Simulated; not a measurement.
# Ru: response to strain

Aim: deform Ru (equal xy, yz and zx engineering shear strains of -3 %) and compute stress, forces and field gradients with LAPW, PAW and all-electron datasets made for the crystal.

Computed with an electronic-structure code (DFT PBE, scalar-relativistic, unless a step's input says otherwise).

### Step 1. The starting structure

The structure is hexagonal, space group P6_3/mmc (No. 194). Conventional cell: a = 2.706 Å, b = 2.706 Å, c = 4.282 Å, α = 90.00°, β = 90.00°, γ = 120.00°. Ru (site symmetry -6m2) has 12 Ru at 2.65 to 2.71 Å as nearest neighbours.

Coordinates:

```cif
data_structure
_symmetry_space_group_name_H-M 'P6_3/mmc'
_symmetry_Int_Tables_number 194
_cell_length_a 2.7058
_cell_length_b 2.7058
_cell_length_c 4.2819
_cell_angle_alpha 90.000
_cell_angle_beta 90.000
_cell_angle_gamma 120.000
_cell_volume 27.15
loop_
_atom_site_label
_atom_site_type_symbol
_atom_site_symmetry_multiplicity
_atom_site_Wyckoff_symbol
_atom_site_fract_x
_atom_site_fract_y
_atom_site_fract_z
_atom_site_occupancy
Ru1 Ru 2 c 0.33333 0.66667 0.25000 1
```

The file gives the conventional cell by its symmetry; the runs use the cell typed in the input.

Atoms are numbered in the order of the input: Ru1, Ru2.

### Step 2. The deformed structure

Space group P6_3/mmc before, P-1 after.

### Step 3. LAPW, all electrons

Contents of input.yaml:

```yaml
crystal:
  lattice:
    - [2.7057993342, -0.04058699, -0.04058699]
    - [-1.3880490315, 2.363584456, -0.0148558694]
    - [-0.0642285, -0.0642285, 4.2819]
  atoms:
    - { symbol: Ru, position: [0.3333333333, 0.6666666667, 0.25] }
    - { symbol: Ru, position: [0.6666666667, 0.3333333333, 0.75] }
kpoints:
  mp_grid: { grid: [14, 14, 8] }
  band_path:
    path:
      - [0.0, 0.0, 0.0]
      - [0.0, 0.0, 0.5]
      - [-0.5, 0.5, 0.0]
      - [0.0, 0.0, 0.0]
      - [0.0, -0.5, 0.0]
      - [-0.5, 0.0, 0.5]
      - [0.0, 0.0, 0.0]
      - [-0.5, 0.0, 0.0]
      - [0.0, -0.5, 0.5]
    npoints: 5
scf:
  occupations: { method: fermi_dirac, width: 0.03 }
hamiltonian:
  xc: pbe
  pseudopotentials: { kind: all_electron, lapw: { basis_error: 0.0005 } }
output:
  forces: true
  stress: true
  eigenvalues: true
```

Launch:

```bash
> dft run input.yaml --threads 1 --pin off --max-ram 3072MiB --backend cpu --events-out ev --progress --plain --runs-dir out
```

The program printed, cut to the lines that bear on the results:

```text
LAPW: plane waves up to 9.125 Å⁻¹, error target 5.0e-4 eV per atom; small_component_spin mean_spin; Ru in spheres of 1.293 Å, 32 of its electrons in bands, Dirac shells []
[...]
Pseudopotentials: kind: all_electron
Pseudopotential: Ru, LAPW, valence charge 32, Koelling and Harmon's equation, gaussian nucleus
Functional definition: PBE
[...]
Crystal: 2 atoms, lattice volume = 27.131 Å³
Basis set: ecut = 317.2488845295051 eV, 341 PW (Γ), exchange–correlation at level 2
Bands: 39, of which v1, the nominal top of the filled ones, is band 32 counted from 1 (31 counted from 0)
Symmetry: 2 space group operations
Space group: P-1 (ITA 2), of the structure as read, at distance tolerance 3.0e-5 Å
k-points: 788 of 1568
[...]
SCF iter   1: F=—  HF=-246591.511350 eV  |F-HF|=—  |Δ(HF+E_count)|=         —  Δρ=5.58e-2  dr2=4.44e-1  ethr=6.92e-4  ⟨swp⟩=2.5  Hψ=187736  notcnv=0
[...]
SCF iter   8: F=-246590.314476 eV  HF=-246590.314476 eV  |F-HF|=4.14e-8  |Δ(HF+E_count)|=   2.35e-7  Δρ=1.32e-5  dr2=5.00e-8  ethr=8.16e-10  ⟨swp⟩=2.0  Hψ=89221  notcnv=0
[...]
NSCF: frozen V_eff on 41 k-points
SCF converged after 8 iterations
Free energy (F): -246590.314476 eV
[...]
E sigma→0 (E₀):  -246590.311230 eV
Entropy (-TS):   -0.006491 eV (-3.245 meV/atom)
Fermi energy:    25.782012 eV
[...]
--- Forces (eV/Å), atoms counted from 1 ---
  atom   1  Ru     0.14270280    -0.00754502     0.04030575
  atom   2  Ru    -0.14270280     0.00754502    -0.04030575
[...]
--- Stress (GPa, compression-positive) ---
        5.709750       6.203621       5.950700
        6.203621       5.898269       5.986849
        5.950700       5.986849       4.432814
  P = ⅓ Tr σ = 5.3469 GPa (53.469 kbar)
--- Band table (eV; the first three rows and the last of 788) ---
[...]
```

Run time: 3 min. Hardware: 1 thread of Intel Xeon Platinum 8488C (Sapphire Rapids), shared host; peak memory 2.2 GiB.

Read from it: pressure 5.35 GPa; no gap; largest force 0.148 eV/Å.

### Step 4. PAW on the default files

Contents of input.yaml:

```yaml
crystal:
  lattice:
    - [2.7057993342, -0.04058699, -0.04058699]
    - [-1.3880490315, 2.363584456, -0.0148558694]
    - [-0.0642285, -0.0642285, 4.2819]
  atoms:
    - { symbol: Ru, position: [0.3333333333, 0.6666666667, 0.25] }
    - { symbol: Ru, position: [0.6666666667, 0.3333333333, 0.75] }
kpoints:
  mp_grid: { grid: [14, 14, 8] }
scf:
  occupations: { method: fermi_dirac, width: 0.03 }
hamiltonian:
  xc: pbe
  pseudopotentials: { kind: paw }
output:
  forces: true
  stress: true
  eigenvalues: true
  efg: { contact_densities: true }
```

Launch:

```bash
> dft run input.yaml --threads 1 --pin off --max-ram 3072MiB --backend cpu --events-out ev --progress --plain --runs-dir out
```

The program printed, cut to the lines that bear on the results:

```text
Ru: output.efg is read without spin–orbit coupling, which moves field gradients at and beside such atoms by some per cent and up to a factor of two; PAW files take it under magnetization.noncollinear and magnetization.spin_orbit
[...]
Pseudopotentials: kind: paw
Pseudopotential: Ru, paw, valence charge 16, recommended cutoff 420 eV (normal)
Functional definition: PBE
[...]
Crystal: 2 atoms, lattice volume = 27.131 Å³
Basis set: ecut = 420 eV, 539 PW (Γ), exchange–correlation on 40×40×60 points (8 copies of the dense FFT grid, shifted against one another)
Bands: 20, of which v1, the nominal top of the filled ones, is band 16 counted from 1 (15 counted from 0)
Symmetry: 2 space group operations
Space group: P-1 (ITA 2), of the structure as read, at distance tolerance 3.0e-5 Å
k-points: 788 of 1568
[...]
  atom   2  Ru    -0.14264206     0.00760666    -0.04035074
[...]
--- Stress (GPa, compression-positive) ---
        5.769033       6.206943       5.952618
        6.206943       5.957093       5.988533
        5.952618       5.988533       4.520241
  P = ⅓ Tr σ = 5.4155 GPa (54.155 kbar)
--- PAW observables at the nuclei: V_zz in 10²¹ V/m², potentials from the cell's mean, atoms counted from 1 ---
  atom   1  Ru V_zz =    -1.454720   η = 0.0414   by run symmetry: allowed
            electrostatic potential = -6805.521516 V   contact ρ = 719498.607811 e/Å³
  atom   2  Ru V_zz =    -1.454720   η = 0.0414   by run symmetry: allowed
            electrostatic potential = -6805.521516 V   contact ρ = 719498.607811 e/Å³
--- Band table (eV; the first three rows and the last of 788) ---
  k-point 0: bands = ["-49.5902", "-49.3817", "-20.0893", "-19.1543", "-19.1234", "-18.9847", "-18.9740", "-18.9069", "15.5596", "17.3434", "20.6741", "21.0568", "21.2309", "21.3895", "21.8607", "22.1044", "22.2821", "24.6579", "24.7773", "24.8480"]
[...]
```

Run time: 13 s. Hardware: 1 thread of Intel Xeon Platinum 8488C (Sapphire Rapids), shared host; peak memory 0.66 GiB.

This run gives: pressure 5.42 GPa; no gap; largest force 0.148 eV/Å; Vzz Ru1 -1.45 (η = 0.04) (10²¹ V/m²).

### Step 5. All-electron PAW on datasets made for the crystal

Changes to input.yaml since step 4:

```diff
@@ -14,3 +14,3 @@
   xc: pbe
-  pseudopotentials: { kind: paw }
+  pseudopotentials: { kind: all_electron, datasets: crystal }
 output:
```

Launch:

```bash
> dft run input.yaml --threads 1 --pin off --max-ram 3072MiB --backend cpu --events-out ev --progress --plain --runs-dir out
```

The program printed, cut to the lines that bear on the results:

```text
[...]
band count auto-derived: 13 (N_el = 16.0; filled up to band 8; 12 by the electrons, moments and atoms)
Ru: output.efg is read without spin–orbit coupling, which moves field gradients at and beside such atoms by some per cent and up to a factor of two; PAW files take it under magnetization.noncollinear and magnetization.spin_orbit
[...]
Pseudopotentials: kind: all_electron
Pseudopotential: Ru, paw, valence charge 16, recommended cutoff 340 eV (normal), Koelling and Harmon's equation, gaussian nucleus
Functional definition: PBE
[...]
Crystal: 2 atoms, lattice volume = 27.131 Å³
Basis set: ecut = 340 eV, 383 PW (Γ), exchange–correlation on 36×36×54 points (8 copies of the dense FFT grid, shifted against one another)
Bands: 13, of which v1, the nominal top of the filled ones, is band 8 counted from 1 (7 counted from 0)
Symmetry: 2 space group operations
[...]
  atom   1  Ru     0.14269613    -0.00752413     0.04024635
  atom   2  Ru    -0.14269613     0.00752413    -0.04024635
[...]
--- Stress (GPa, compression-positive) ---
        5.714348       6.203838       5.951557
        6.203838       5.902378       5.987643
        5.951557       5.987643       4.436256
  P = ⅓ Tr σ = 5.3510 GPa (53.510 kbar)
  It holds what live shells' own plane waves past their cutoff add
--- PAW observables at the nuclei: V_zz in 10²¹ V/m², potentials from the cell's mean, atoms counted from 1 ---
  atom   1  Ru V_zz =    -1.582239   η = 0.0791   by run symmetry: allowed
            electrostatic potential = -6805.692544 V   contact ρ = 719533.802213 e/Å³
  atom   2  Ru V_zz =    -1.582239   η = 0.0791   by run symmetry: allowed
            electrostatic potential = -6805.692544 V   contact ρ = 719533.802213 e/Å³
--- Band table (eV; the first three rows and the last of 788) ---
  k-point 0: bands = ["17.8012", "19.5865", "22.9184", "23.3016", "23.4753", "23.6337", "24.1050", "24.3486", "24.5267", "26.9015", "27.0211"]
[...]
```

Wall time 42 s (1 thread of Intel Xeon Platinum 8488C (Sapphire Rapids), shared host); peak memory 1.2 GiB.

This run gives: pressure 5.35 GPa; no gap; largest force 0.148 eV/Å; Vzz Ru1 -1.58 (η = 0.08) (10²¹ V/m²).

### Step 6. Stress and forces compared

Stress (GPa, compression positive):

```tsv
method	xx	yy	zz	yz	xz	xy
LAPW	5.71	5.90	4.43	5.99	5.95	6.20
PAW	5.77	5.96	4.52	5.99	5.95	6.21
crystal datasets	5.71	5.90	4.44	5.99	5.95	6.20
```

Forces (eV/Å):

```tsv
atom	LAPW x	LAPW y	LAPW z	PAW x	PAW y	PAW z	crystal datasets x	crystal datasets y	crystal datasets z
Ru1	0.143	-0.008	0.040	0.143	-0.008	0.040	0.143	-0.008	0.040
Ru2	-0.143	0.008	-0.040	-0.143	0.008	-0.040	-0.143	0.008	-0.040
```

```
          method  pressure (GPa)  largest force (eV/Å)  Vzz Ru1 (10²¹ V/m²)  SCF cycles, all passes
            LAPW            5.35                 0.148                    –                       8
             PAW            5.42                 0.148                -1.45                       6
crystal datasets            5.35                 0.148                -1.58                       9
```

### Step 7. Summary of results

| quantity | value |
| --- | --- |
| pressure | LAPW 5.35, PAW 5.42, crystal datasets 5.35 GPa |
| largest shear or deviatoric stress (LAPW) | 6.20 GPa |

The largest part of the stress beyond the pressure is 6.20 GPa in size, in the xy component; the atoms are carried along and not relaxed. No run of the undeformed cell stands beside it, so the pressure holds what the given cell had before the change. PAW: stress within 0.09 GPa of LAPW, forces within 1 meV/Å. Crystal datasets: stress within 0.01 GPa of LAPW, forces within 1 meV/Å.
